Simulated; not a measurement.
# Nd2C3: a trial structure relaxed

Where does this trial cell of Nd2C3 go when cell and atoms are let free?

Method: DFT PBE, scalar-relativistic, plane waves, PAW; 4f electrons in the core of a trivalent norm-conserving potential.

## (1) The structure to begin with

Symmetry: Pmm2, No. 25, orthorhombic system. The conventional cell has a = 3.877 Å, b = 3.933 Å, c = 6.780 Å, α = 90.00°, β = 90.00°, γ = 90.00°. Nd (site symmetry mm2) is surrounded by 10 C at 2.95 to 3.11 Å. Nd (site symmetry mm2) has 8 C at 2.91 to 3.02 Å as nearest neighbours. Around C (site symmetry mm2) lie 1 C at 2.32 Å and 6 Nd at 2.92 to 3.04 Å. Around C (site symmetry mm2) lie 3 C at 2.32 to 2.38 Å and 6 Nd at 2.95 to 3.02 Å. C (site symmetry mm2) has 2 C at 2.38 Å and 6 Nd at 2.91 to 3.11 Å as nearest neighbours.

Structure file:

```cif
data_structure
_symmetry_space_group_name_H-M 'P 1'
_symmetry_Int_Tables_number 1
_cell_length_a 3.8768
_cell_length_b 3.9329
_cell_length_c 6.7801
_cell_angle_alpha 90.000
_cell_angle_beta 90.000
_cell_angle_gamma 90.000
_cell_volume 103.38
loop_
_atom_site_label
_atom_site_type_symbol
_atom_site_fract_x
_atom_site_fract_y
_atom_site_fract_z
_atom_site_occupancy
Nd1 Nd 0.00000 0.50000 0.00345 1
Nd2 Nd 0.50000 0.50000 0.49503 1
C1 C 0.50000 0.00000 0.81420 1
C2 C 0.50000 0.00000 0.15643 1
C3 C 0.00000 0.00000 0.35889 1
```

A structure generator made this guess: species swapped into a database cell of Er2Si3 (Pmm2, No. 25), with Nd on the Er sites and C on the Si sites. The dimensions are guesses.

## (2) Probe: one point on a coarse mesh

input.yaml

```yaml
crystal:
  lattice:
    - [3.87676363, 0.0, 0.0]
    - [0.0, 3.93290146, 0.0]
    - [0.0, 0.0, 6.78014405]
  atoms:
    - { symbol: Nd, position: [0.0, 0.5, 0.0034513] }
    - { symbol: Nd, position: [0.5, 0.5, 0.49502575] }
    - { symbol: C, position: [0.5, 0.0, 0.81419683] }
    - { symbol: C, position: [0.5, 0.0, 0.15643397] }
    - { symbol: C, position: [0.0, 0.0, 0.35889214] }
basis:
  ecutwfc: 660
kpoints:
  mp_grid: { grid: [4, 4, 4] }
hamiltonian:
  xc: pbe
  pseudopotentials:
    kind: paw
    paw: { Nd: "pseudopotentials/pbe/nc/lanthanide_3plus/Nd.nc.paw" }
scf:
  occupations: { method: gaussian, width: 0.1 }
  lower_state_search: "off"
output:
  forces: true
  stress: true
  eigenvalues: true
```

On the command line:

```console
$ dft run input.yaml --threads 1 --pin off --max-ram 2560MiB --backend cpu --events-out ev --progress --plain --runs-dir out
```

Standard output (excerpt; [...] marks lines left out):

```text
Warning: RAYON_NUM_THREADS=1 ignored (pool sized by the plan → 1); use --threads N
Nd: read from a norm-conserving record beside PAW files; such a site has no one-centre terms, and under a hybrid no exact exchange with its core (scaled_semilocal), whatever hamiltonian.pseudopotentials.frozen_core_exchange says
[...]
Pseudopotentials: kind: paw
Pseudopotential: Nd, nc, valence charge 11, recommended cutoff 653.07327 eV (normal), <dir>
Pseudopotential: C, paw, valence charge 4, recommended cutoff 420 eV (normal), C.paw
Functional definition: PBE
[...]
Crystal: 5 atoms, lattice volume = 103.376 Å³
Basis set: ecut = 660 eV, 3997 PW (Γ), exchange–correlation on 72×72×120 points (8 copies of the dense FFT grid, shifted against one another)
[...]
SCF converged after 9 iterations
Free energy (F): -2826.388848 eV
[...]
E sigma→0 (E₀):  -2826.381005 eV
Entropy (-TS):   -0.015687 eV (-3.137 meV/atom)
Fermi energy:    8.388385 eV
[...]
--- Forces (eV/Å), atoms counted from 1 ---
  atom   1  Nd     0.00000000     0.00000000     0.65569783
  atom   2  Nd     0.00000000     0.00000000    -0.49229977
  atom   3  C      0.00000000     0.00000000     1.39342957
  atom   4  C      0.00000000     0.00000000    -0.38583169
  atom   5  C      0.00000000     0.00000000    -1.17097447
[...]
--- Stress (GPa, compression-positive) ---
      -18.627789       0.000000       0.000000
        0.000000     -21.988376       0.000000
        0.000000       0.000000     -21.916065
  P = ⅓ Tr σ = -20.8441 GPa (-208.441 kbar)
--- Band table (eV; the first three rows and the last of 27) ---
[... band rows left out ...]
[...]
```

It took 9.8 s on 1 thread of Arm Neoverse V1, shared host; peak memory 0.35 GiB.

Read-out: pressure -20.8 GPa, largest force 1.39 eV/Å, gap on this mesh none (metal). A guess like this is first relaxed loosely on the coarse mesh.

## (3) A loose first relaxation

Edit input.yaml of step 2 so:

```diff
@@ -27 +27,6 @@
   eigenvalues: true
+relax:
+  adjacent_minimum: "off"
+  f_tol: 0.04
+  max_steps: 70
+  cell: { stress_tol: 0.4 }
```

On the command line:

```console
$ dft run input.yaml --threads 1 --pin off --max-ram 2560MiB --backend cpu --events-out ev --progress --plain --runs-dir out
```

Standard output:

```text
Warning: RAYON_NUM_THREADS=1 ignored (pool sized by the plan → 1); use --threads N
Nd: read from a norm-conserving record beside PAW files; such a site has no one-centre terms, and under a hybrid no exact exchange with its core (scaled_semilocal), whatever hamiltonian.pseudopotentials.frozen_core_exchange says
Engine: dft, aarch64-unknown-linux-gnu
Pseudopotentials: kind: paw
Pseudopotential: Nd, nc, valence charge 11, recommended cutoff 653.07327 eV (normal), <dir>
Pseudopotential: C, paw, valence charge 4, recommended cutoff 420 eV (normal), C.paw
Functional definition: PBE
  parameter kappa = 0.804
  parameter beta = 0.06672455060314922
  exchange = pbe_x(kappa = kappa, mu = beta*pi^2/3)
  correlation = pbe_c(beta = beta)
Crystal: 5 atoms, lattice volume = 103.376 Å³
Basis set: ecut = 660 eV, 3997 PW (Γ), exchange–correlation on 72×72×120 points (8 copies of the dense FFT grid, shifted against one another)
Bands: 22, of which v1, the nominal top of the filled ones, is band 17 counted from 1 (16 counted from 0)
Symmetry: 4 space group operations
Space group: Pmm2 (ITA 25), of the structure as read, at distance tolerance 4.7e-5 Å
k-points: 27 of 64 (time reversal used)
Non-local potential: Nd, projectors of the file, l = 0: 2, l = 1: 2, l = 2: 2, l = 3: 1
Non-local potential: C, projectors of the file, l = 0: 2, l = 1: 2, l = 2: 1
PAW form: soft (Blöchl's): semilocal exchange-correlation on the pseudo side does not see the compensation charge
PAW one-centre angular grid: C, 110 points (default); XC on 64 Gauss nodes
Initial density: superposition of atomic densities (chi_scale 0.1, normalization cell, long waves kept (reshape's long-wave potential 0.06 eV rms))
Initial wavefunctions: pseudopotential atomic-orbital guess
Functional: x = pbe(κ = 0.804, μ = 0.2195149727645171), c = pbe(β = 0.06672455060314922)
SCF iter   1: F=—  HF=-2826.657363 eV  |F-HF|=—  |Δ(HF+E_count)|=         —  Δρ=3.94e-2  dr2=2.36e0  ethr=3.10e-3  ⟨swp⟩=5.0  Hψ=2374  notcnv=0
preconditioner: auto → Kerker (q_TF=auto, 2.267 Å⁻¹)  [metal: Δε(μ)=0.039 eV  Ē_g=11.871 eV  σ=0.100 eV  W_gap=0.22  n_scr=16 (ndim 8)  ℏωp=20.0 eV  f_vac=0.000  D(μ)=2.19/eV (n_scr^D=16)]
SCF iter   2: F=—  HF=-2826.423503 eV  |F-HF|=—  |Δ(HF+E_count)|=   2.34e-1  Δρ=1.94e-2  dr2=4.52e-1  ethr=3.10e-3  ⟨swp⟩=2.2  Hψ=921  notcnv=0  defer=7
SCF iter   3: F=—  HF=-2826.389116 eV  |F-HF|=—  |Δ(HF+E_count)|=   3.44e-2  Δρ=4.93e-3  dr2=4.02e-2  ethr=1.33e-3  ⟨swp⟩=2.4  Hψ=867  notcnv=0  defer=9
SCF iter   4: F=—  HF=-2826.388749 eV  |F-HF|=—  |Δ(HF+E_count)|=   3.67e-4  Δρ=1.72e-3  dr2=6.16e-3  ethr=1.18e-4  ⟨swp⟩=2.1  Hψ=835  notcnv=0  defer=9
SCF iter   5: F=—  HF=-2826.388758 eV  |F-HF|=—  |Δ(HF+E_count)|=   9.08e-6  Δρ=4.91e-4  dr2=6.69e-4  ethr=1.81e-5  ⟨swp⟩=2.2  Hψ=720  notcnv=0  defer=9
SCF iter   6: F=—  HF=-2826.388823 eV  |F-HF|=—  |Δ(HF+E_count)|=   6.52e-5  Δρ=2.29e-4  dr2=1.62e-4  ethr=1.97e-6  ⟨swp⟩=2.4  Hψ=917  notcnv=0  defer=9
SCF iter   7: F=—  HF=-2826.388819 eV  |F-HF|=—  |Δ(HF+E_count)|=   4.18e-6  Δρ=9.89e-5  dr2=1.70e-5  ethr=4.76e-7  ⟨swp⟩=2.0  Hψ=726  notcnv=0  defer=9
SCF iter   8: F=—  HF=-2826.388848 eV  |F-HF|=—  |Δ(HF+E_count)|=   2.93e-5  Δρ=1.57e-5  dr2=4.26e-7  ethr=5.01e-8  ⟨swp⟩=2.1  Hψ=772  notcnv=0  defer=10
SCF iter   9: F=-2826.388848 eV  HF=-2826.388848 eV  |F-HF|=2.80e-9  |Δ(HF+E_count)|=   6.71e-8  Δρ=3.97e-6  dr2=3.03e-8  ethr=2.94e-10  ⟨swp⟩=8.9  Hψ=2911  notcnv=0
SCF 1 converged in 9 iterations: F = -2826.388848 eV  dr2 = 3.03e-8
relax step   1: F+E_penalty+E_count = -2826.38884813 eV  Δ(F+E_penalty+E_count) = +0.000e0 eV  max|allowed force component| = 1.393e0 eV/Å  Δτ_max = 0.0000 Å  P = -20.844 GPa  Ω = 103.376 Å³  (9 SCF iters, dr2 threshold 1.00e-7 eV, accepted)
Crystal: 5 atoms, lattice volume = 90.133 Å³
Basis set: ecut = 660 eV, 3455 PW (Γ), exchange–correlation on 72×72×120 points (8 copies of the dense FFT grid, shifted against one another)
Initial density: handed on by an earlier stage of this run
Initial wavefunctions: those handed on with the density
iter 1 solved again at ethr=3.56e-4 eV; its pass at ethr=3.10e-3 eV (dr2=1.21e-1 eV) is discarded
SCF iter   1: F=—  HF=-2828.271638 eV  |F-HF|=—  |Δ(HF+E_count)|=         —  Δρ=1.05e-2  dr2=1.21e-1  ethr=3.56e-4  ⟨swp⟩=1.1  Hψ=4254  notcnv=0
preconditioner: auto → Kerker (q_TF=auto, 2.319 Å⁻¹)  [metal: Δε(μ)=0.020 eV  Ē_g=12.134 eV  σ=0.100 eV  W_gap=0.11  n_scr=16 (ndim 8)  ℏωp=21.4 eV  f_vac=0.000  D(μ)=2.76/eV (n_scr^D=16)]
SCF iter   2: F=—  HF=-2828.256619 eV  |F-HF|=—  |Δ(HF+E_count)|=   1.50e-2  Δρ=5.60e-3  dr2=4.51e-2  ethr=3.56e-4  ⟨swp⟩=1.1  Hψ=597  notcnv=0
SCF iter   3: F=—  HF=-2828.248865 eV  |F-HF|=—  |Δ(HF+E_count)|=   7.75e-3  Δρ=1.13e-3  dr2=4.56e-3  ethr=1.33e-4  ⟨swp⟩=2.1  Hψ=784  notcnv=0
SCF iter   4: F=—  HF=-2828.248228 eV  |F-HF|=—  |Δ(HF+E_count)|=   6.37e-4  Δρ=4.71e-4  dr2=4.12e-4  ethr=1.34e-5  ⟨swp⟩=2.1  Hψ=994  notcnv=0
SCF iter   5: F=—  HF=-2828.248224 eV  |F-HF|=—  |Δ(HF+E_count)|=   3.61e-6  Δρ=1.52e-4  dr2=4.61e-5  ethr=1.21e-6  ⟨swp⟩=2.3  Hψ=859  notcnv=0
SCF iter   6: F=—  HF=-2828.248227 eV  |F-HF|=—  |Δ(HF+E_count)|=   2.73e-6  Δρ=3.66e-5  dr2=1.83e-6  ethr=1.35e-7  ⟨swp⟩=2.4  Hψ=903  notcnv=0
SCF iter   7: F=-2828.248228 eV  HF=-2828.248228 eV  |F-HF|=2.25e-8  |Δ(HF+E_count)|=   4.27e-7  Δρ=1.05e-5  dr2=1.52e-7  ethr=1.47e-9  ⟨swp⟩=7.6  Hψ=3109  notcnv=0
SCF 2 converged in 7 iterations: F = -2828.248228 eV  dr2 = 1.52e-7
relax step   2: F+E_penalty+E_count = -2828.24822754 eV  Δ(F+E_penalty+E_count) = -1.859e0 eV  max|allowed force component| = 2.188e0 eV/Å  Δτ_max = 0.0826 Å  P = -16.360 GPa  Ω = 90.133 Å³  energy of the carried Pulay correction = +5.111e-4 eV  (7 SCF iters, dr2 threshold 5.00e-7 eV, accepted)
Crystal: 5 atoms, lattice volume = 80.326 Å³
Basis set: ecut = 660 eV, 3065 PW (Γ), exchange–correlation on 72×72×120 points (8 copies of the dense FFT grid, shifted against one another)
iter 1 solved again at ethr=1.63e-3 eV; its pass at ethr=3.10e-3 eV (dr2=5.53e-1 eV) is discarded
SCF iter   1: F=—  HF=-2829.985075 eV  |F-HF|=—  |Δ(HF+E_count)|=         —  Δρ=2.34e-2  dr2=5.55e-1  ethr=1.63e-3  ⟨swp⟩=1.0  Hψ=4270  notcnv=0
preconditioner: auto → Kerker (q_TF=auto, 2.364 Å⁻¹)  [metal: Δε(μ)=0.030 eV  Ē_g=12.657 eV  σ=0.100 eV  W_gap=0.17  n_scr=16 (ndim 8)  ℏωp=22.7 eV  f_vac=0.000  D(μ)=2.52/eV (n_scr^D=16)]
SCF iter   2: F=—  HF=-2829.902958 eV  |F-HF|=—  |Δ(HF+E_count)|=   8.21e-2  Δρ=9.30e-3  dr2=7.53e-2  ethr=1.63e-3  ⟨swp⟩=2.2  Hψ=806  notcnv=0
SCF iter   3: F=—  HF=-2829.894915 eV  |F-HF|=—  |Δ(HF+E_count)|=   8.04e-3  Δρ=2.46e-3  dr2=6.03e-3  ethr=2.22e-4  ⟨swp⟩=2.0  Hψ=826  notcnv=0
SCF iter   4: F=—  HF=-2829.894854 eV  |F-HF|=—  |Δ(HF+E_count)|=   6.17e-5  Δρ=9.32e-4  dr2=1.40e-3  ethr=1.77e-5  ⟨swp⟩=2.4  Hψ=862  notcnv=0
SCF iter   5: F=—  HF=-2829.894738 eV  |F-HF|=—  |Δ(HF+E_count)|=   1.15e-4  Δρ=2.29e-4  dr2=1.25e-4  ethr=4.13e-6  ⟨swp⟩=2.3  Hψ=737  notcnv=0
SCF iter   6: F=—  HF=-2829.894752 eV  |F-HF|=—  |Δ(HF+E_count)|=   1.32e-5  Δρ=1.11e-4  dr2=1.98e-5  ethr=3.66e-7  ⟨swp⟩=2.1  Hψ=869  notcnv=0
SCF iter   7: F=—  HF=-2829.894750 eV  |F-HF|=—  |Δ(HF+E_count)|=   2.03e-6  Δρ=2.74e-5  dr2=1.37e-6  ethr=5.81e-8  ⟨swp⟩=2.5  Hψ=861  notcnv=0
SCF iter   8: F=-2829.894750 eV  HF=-2829.894750 eV  |F-HF|=7.65e-9  |Δ(HF+E_count)|=   9.56e-8  Δρ=5.78e-6  dr2=3.16e-8  ethr=1.47e-9  ⟨swp⟩=6.6  Hψ=2743  notcnv=0
the search or the solves at the SCF's close seem to have found levels that the self-consistency loop had missed (the run counts 2). By its estimate they hold under 1e-12 electrons; where the run keeps them, the occupations were computed again with them
SCF 3 converged in 8 iterations: F = -2829.894750 eV  dr2 = 3.16e-8
relax step   3: F+E_penalty+E_count = -2829.89474953 eV  Δ(F+E_penalty+E_count) = -1.647e0 eV  max|allowed force component| = 3.350e0 eV/Å  Δτ_max = 0.1953 Å  P = -9.599 GPa  Ω = 80.326 Å³  energy of the carried Pulay correction = +9.373e-4 eV  (8 SCF iters, dr2 threshold 5.00e-7 eV, accepted)
[... from here on, the SCF cycles and remarks between the steps are left out ...]
relax step   4: F+E_penalty+E_count = -2830.94982327 eV  Δ(F+E_penalty+E_count) = -1.055e0 eV  max|allowed force component| = 1.109e0 eV/Å  Δτ_max = 0.1951 Å  P = +0.345 GPa  Ω = 75.487 Å³  energy of the carried Pulay correction = +1.165e-3 eV  (9 SCF iters, dr2 threshold 5.00e-7 eV, accepted)
relax step   5: F+E_penalty+E_count = -2830.49535992 eV  Δ(F+E_penalty+E_count) = +4.545e-1 eV  max|allowed force component| = 8.626e0 eV/Å  Δτ_max = 0.1142 Å  P = +8.320 GPa  Ω = 76.221 Å³  energy of the carried Pulay correction = +1.130e-3 eV  (8 SCF iters, dr2 threshold 5.00e-7 eV, rejected (line search))
relax step   6: F+E_penalty+E_count = -2831.01039193 eV  Δ(F+E_penalty+E_count) = -6.057e-2 eV  max|allowed force component| = 6.343e-1 eV/Å  Δτ_max = 0.0196 Å  P = -0.083 GPa  Ω = 76.059 Å³  energy of the carried Pulay correction = +1.137e-3 eV  (9 SCF iters, accepted)
relax step   7: F+E_penalty+E_count = -2831.04569399 eV  Δ(F+E_penalty+E_count) = -3.530e-2 eV  max|allowed force component| = 4.119e-1 eV/Å  Δτ_max = 0.0403 Å  P = +0.778 GPa  Ω = 76.089 Å³  energy of the carried Pulay correction = +1.136e-3 eV  (7 SCF iters, dr2 threshold 5.00e-7 eV, accepted)
relax step   8: F+E_penalty+E_count = -2831.05418596 eV  Δ(F+E_penalty+E_count) = -8.492e-3 eV  max|allowed force component| = 1.850e-1 eV/Å  Δτ_max = 0.0629 Å  P = +0.344 GPa  Ω = 76.802 Å³  energy of the carried Pulay correction = +1.102e-3 eV  (7 SCF iters, dr2 threshold 5.00e-7 eV, accepted)
relax step   9: F+E_penalty+E_count = -2831.05600027 eV  Δ(F+E_penalty+E_count) = -1.814e-3 eV  max|allowed force component| = 2.141e-1 eV/Å  Δτ_max = 0.0236 Å  P = +0.259 GPa  Ω = 77.560 Å³  energy of the carried Pulay correction = +1.066e-3 eV  (7 SCF iters, dr2 threshold 5.00e-7 eV, accepted)
relax step  10: F+E_penalty+E_count = -2831.05850129 eV  Δ(F+E_penalty+E_count) = -2.501e-3 eV  max|allowed force component| = 4.521e-2 eV/Å  Δτ_max = 0.0217 Å  P = -0.091 GPa  Ω = 77.422 Å³  energy of the carried Pulay correction = +1.072e-3 eV  (7 SCF iters, dr2 threshold 5.00e-7 eV, accepted)
relax step  11: F+E_penalty+E_count = -2831.05868886 eV  Δ(F+E_penalty+E_count) = -1.876e-4 eV  max|allowed force component| = 2.973e-2 eV/Å  Δτ_max = 0.0022 Å  P = -0.046 GPa  Ω = 77.362 Å³  energy of the carried Pulay correction = +1.075e-3 eV  (5 SCF iters, dr2 threshold 1.28e-7 eV, accepted)
Basis set: ecut = 660 eV, 2977 PW (Γ), exchange–correlation on 64×60×100 points (8 copies of the dense FFT grid, shifted against one another)
Initial wavefunctions: pseudopotential atomic-orbital guess (no wavefunctions were taken with the density)
iter 1 solved again at ethr=1.11e-7 eV; its pass at ethr=3.10e-3 eV (dr2=3.79e-5 eV) is discarded
SCF iter   1: F=—  HF=-2831.057576 eV  |F-HF|=—  |Δ(HF+E_count)|=         —  Δρ=1.41e-4  dr2=8.34e-7  ethr=1.11e-7  ⟨swp⟩=3.6  Hψ=4421  notcnv=0
preconditioner: auto → Kerker (q_TF=auto, 2.379 Å⁻¹)  [metal: Δε(μ)=0.083 eV  Ē_g=12.966 eV  σ=0.100 eV  W_gap=0.44  n_scr=16 (ndim 8)  ℏωp=23.1 eV  f_vac=0.000  D(μ)=1.34/eV (n_scr^D=4)]
SCF iter   2: F=—  HF=-2831.057575 eV  |F-HF|=—  |Δ(HF+E_count)|=   4.04e-7  Δρ=7.31e-5  dr2=2.30e-7  ethr=2.45e-9  ⟨swp⟩=3.0  Hψ=1107  notcnv=0
SCF iter   3: F=—  HF=-2831.057577 eV  |F-HF|=—  |Δ(HF+E_count)|=   2.23e-6  Δρ=3.85e-6  dr2=1.51e-8  ethr=6.77e-10  ⟨swp⟩=2.0  Hψ=1056  notcnv=0
SCF iter   4: F=-2831.057577 eV  HF=-2831.057577 eV  |F-HF|=8.75e-10  |Δ(HF+E_count)|=  1.62e-10  Δρ=1.13e-6  dr2=1.87e-9  ethr=9.41e-12  ⟨swp⟩=6.6  Hψ=2683  notcnv=0
SCF 12 converged in 4 iterations: F = -2831.057577 eV  dr2 = 1.87e-9
relax step  12: F+E_penalty+E_count = -2831.05757744 eV  Δ(F+E_penalty+E_count) = +1.111e-3 eV  max|allowed force component| = 2.920e-2 eV/Å  Δτ_max = 0.0000 Å  P = -0.049 GPa  Ω = 77.362 Å³  stress off target by 8.69e-2 GPa  SCF on the basis re-selected at this cell (its energy is not comparable with the rows above)  (4 SCF iters)
basis re-selected at this cell: Δ(F+E_penalty+E_count) = +1.111e-3 eV, ΔP = -0.002 GPa vs the last step (what re-selecting the basis moved, of the pressure what is left beyond the Pulay correction that the steps carried, after the strain that the cell walked since its last selection, with what the two solves' SCF thresholds leave and, on support functions, any second-order correction that the steps lacked; it is no measure of the basis error at this ecutwfc). The dense FFT grid was sized anew with the basis: this SCF ran on 32×30×50 points, the steps before it on 36×36×60, so part of this shift can come from that change (see relax.cell in the input reference). This SCF's stress stands 8.69e-2 GPa from its target on what of the cell is left free (relax.cell.stress_tol is 4.00e-1 GPa) and its largest allowed force component is 2.92e-2 eV/Å (relax.f_tol is 4.00e-2 eV/Å): within both
SCF converged after 4 iterations
Free energy (F): -2831.057577 eV
Harris-Foulkes:  -2831.057577 eV  (|F-HF|=8.75e-10)
Internal energy: -2831.050882 eV  (E = F + TS)
E sigma→0 (E₀):  -2831.054230 eV
Entropy (-TS):   -0.006696 eV (-1.339 meV/atom)
Fermi energy:    12.453783 eV
--- Per-component energies (eV) ---
  E_band       = -43.662656
  E_kinetic    = 740.952337
  E_local      = -969.877089  (includes V_loc(G=0)·N_el)
  E_nonlocal   = 186.783020
  E_hartree    = 277.177124
  E_xc         = -653.446501
  E_vxc        = -538.742874  (∫ρ·V_xc dr)
  E_paw        = -295.458887  (= ΣΔE_a)
  E_vpaw       = -17.131792  (= ΣTr[D̂ρ^β])
  E_aug_tail   = 0.000002  (compensation charges beyond the density's cutoff)
  E_ewald      = -2117.180888
  E_smearing   = -0.006696  (= −TS)
  E_closure    = -0.000000  (closes the sum)
  Σ components = -2831.057577   (vs F -2831.057577, Δ=0.00e0)
--- Forces (eV/Å), atoms counted from 1 ---
  atom   1  Nd    -0.00000000     0.00000000    -0.00688004
  atom   2  Nd    -0.00000000    -0.00000000     0.00420802
  atom   3  C      0.00000000    -0.00000000     0.02919690
  atom   4  C      0.00000000    -0.00000000    -0.02594803
  atom   5  C     -0.00000000    -0.00000000    -0.00058382
  max |Σ_I F_I| component: 6.95e-6 eV/Å
--- Stress (GPa, compression-positive) ---
       -0.039107      -0.000000      -0.000000
       -0.000000      -0.020023       0.000000
       -0.000000       0.000000      -0.086866
  P = ⅓ Tr σ = -0.0487 GPa (-0.487 kbar)
--- Band table (eV; the first three rows and the last of 27) ---
  k-point 0: bands = ["-25.2169", "-24.7240", "-7.0541", "-6.3468", "-5.9418", "-5.7923", "-5.6037", "-5.5732", "-2.4398", "2.7020", "6.5188", "8.7689", "8.8952", "9.6461", "10.7372", "10.8862", "11.1717", "11.7232", "13.5534", "14.7199", "15.0501", "16.0504"]
  k-point 1: bands = ["-25.2100", "-24.7319", "-6.8965", "-6.3041", "-5.9217", "-5.8422", "-5.8333", "-5.5950", "-2.3542", "2.6712", "6.5001", "8.7568", "8.8696", "9.4885", "10.7279", "11.1431", "11.4226", "12.0413", "13.8492", "14.8433", "14.8735", "15.7991"]
  k-point 2: bands = ["-25.2027", "-24.7401", "-6.6243", "-6.2497", "-6.1725", "-5.9038", "-5.8985", "-5.6200", "-2.2728", "2.6372", "6.5134", "8.7222", "8.7468", "9.3647", "10.8896", "11.4424", "11.6317", "12.5908", "13.7167", "14.6021", "15.1429", "15.7135"]
  k-point 26: bands = ["-25.0992", "-24.6200", "-6.8043", "-6.7868", "-6.7446", "-6.6229", "-5.7709", "-5.6575", "-2.3262", "2.9005", "5.9191", "8.2096", "9.0251", "9.1506", "9.9471", "10.0421", "10.8886", "14.1649", "14.3745", "14.6417", "17.3516", "18.1986"]
--- Relaxed structure (11 steps of the walk, 10 accepted, 1 SCFs on fresh bases) ---
  F+E_penalty+E_count = -2831.05757744 eV   max|allowed force component| = 2.920e-2 eV/Å   (the final SCF, on the basis selected at the relaxed cell)
  cell:  # Å, volume = 77.3616 Å³
    - [3.805147663840373, 0.0, 0.0]
    - [0.0, 3.4992103602516287, 0.0]
    - [0.0, 0.0, 5.810106874909613]
  atoms:
    - { symbol: Nd, position: [0.0, 0.5000000000000001, 0.0033715176766027323] }
    - { symbol: Nd, position: [0.5, 0.5000000000000001, 0.4898379037445937] }
    - { symbol: C, position: [0.5, 0.0, 0.8836903173539747] }
    - { symbol: C, position: [0.5, 0.0, 0.11713551146343122] }
    - { symbol: C, position: [0.0, 0.0, 0.33396473976139807] }
```

It took 2.4 min on 1 thread of Arm Neoverse V1, shared host; peak memory 0.39 GiB.

The steps of the relaxation:

| step | energy from step 1 (eV/cell) | largest force component (eV/Å) | pressure (GPa) | volume (Å³) |
| --- | --- | --- | --- | --- |
| 1 | 0.0000 | 1.3934 | -20.84 | 103.38 |
| 2 | -1.8594 | 2.1882 | -16.36 | 90.13 |
| 3 | -3.5059 | 3.3503 | -9.60 | 80.33 |
| 4 | -4.5610 | 1.1092 | 0.35 | 75.49 |
| 5 | -4.1065 | 8.6264 | 8.32 | 76.22 |
| 6 | -4.6215 | 0.6343 | -0.08 | 76.06 |
| 7 | -4.6568 | 0.4119 | 0.78 | 76.09 |
| 8 | -4.6653 | 0.1850 | 0.34 | 76.80 |
| 9 | -4.6672 | 0.2141 | 0.26 | 77.56 |
| 10 | -4.6697 | 0.0452 | -0.09 | 77.42 |
| 11 | -4.6698 | 0.0297 | -0.05 | 77.36 |
| 12 | -4.6687 | 0.0292 | -0.05 | 77.36 |

Step 1 is the start. Step 12 repeats the geometry before it on a plane-wave basis chosen anew for that cell, so its energy need not be comparable with the rows above. Step 5 was tried and not accepted.

|  | before | after | change |
| --- | --- | --- | --- |
| a (Å) | 3.877 | 3.805 | -1.8 % |
| b (Å) | 3.933 | 3.499 | -11.0 % |
| c (Å) | 6.780 | 5.810 | -14.3 % |
| volume (Å³/atom) | 20.68 | 15.47 | -25.2 % |
| shortest distance (Å) | 2.320 | 1.356 | -41.5 % |
| space group (0.01 Å) | Pmm2 | Pmm2 | same |

The run keeps the 4 symmetry operations of the start, so it could not have lowered the symmetry.

(Part 1 of 3 ends here.)
